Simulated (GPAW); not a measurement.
Runs of GPAW 26.7.0 on ZnMo3. Symmetry: Pm-3m, No. 221, cubic system. The conventional cell has a = 3.943 Å, b = 3.943 Å, c = 3.943 Å, α = 90.00°, β = 90.00°, γ = 90.00°. Around Mo (site symmetry 4/mmm) lie 8 Mo at 2.79 Å and 4 Zn at 2.79 Å. Zn (site symmetry m-3m) has 12 Mo at 2.79 Å as nearest neighbours. The cell comes from a database or a generator and needn't be the stable form of this composition.

| task | level | potentials or basis | cell | smearing | smearing order | optimizer | fmax | max steps | convergence | gap on the mesh (eV) | pressure (GPa) |
| --- | --- | --- | --- | --- | --- | --- | --- | --- | --- | --- | --- |
| single point | LDA | the program's PAW data sets (release 1.2.1) made for this functional, pw | as given | gaussian 0.02 eV | - | - | - | - | - | none | -14.1 |
| single point | PBE | GPAW PAW data sets (gpaw-data 1.2.1), pw | atoms moved at random, drawn with an rms of 0.05 Å | fermi-dirac 0.05 eV | - | - | - | - | - | none | -1.3 |
| single point | RPBE | the program's PAW data sets (release 1.2.1) made for this functional, pw | as given | gaussian 0.05 eV | - | - | - | - | - | none | 2.4 |
| relaxation of cell and atoms | PBEsol+D3(BJ) | PAW data sets generated in the run's folder for this functional, pw | relaxed from: volume scaled by 0.88 | methfessel-paxton 0.2 eV | 1 | FIRE | 0.05 eV/Å | 40 | density=1e-05 forces=0.0001 | none | -0.2 |
| single point | PBE | GPAW PAW data sets (gpaw-data 1.2.1), pw | as given | fermi-dirac 0.05 eV | - | - | - | - | - | none | (a) |

Alike in all rows: no spin polarisation; k mesh 7 × 7 × 7; cutoff (eV) 600.

Task: Estimate the missing entries.

Result: (a) -1.6.

Caveats: the real-space grid changes only in steps as the cell moves (some runs); this smearing can pin the Fermi level at a band edge (some runs); pairwise dispersion overbinds metals, which lowers pressure and volume (some runs).

A k mesh can miss the band edges, and the runs leave out spin-orbit coupling on Mo.

A gap of «none» marks a metal or a gap under the smearing width.

Wall-clock times with 4 atoms in the input: LDA single point, 34 s; RPBE single point, 35 s; PBE single point (2 runs), 36 s to 5.7 min each; PBEsol+D3(BJ) cell relaxation, 5.2 min. They ran on one thread of Arm Neoverse V2. Each time covers all that its run computed. The hosts were shared with other jobs.
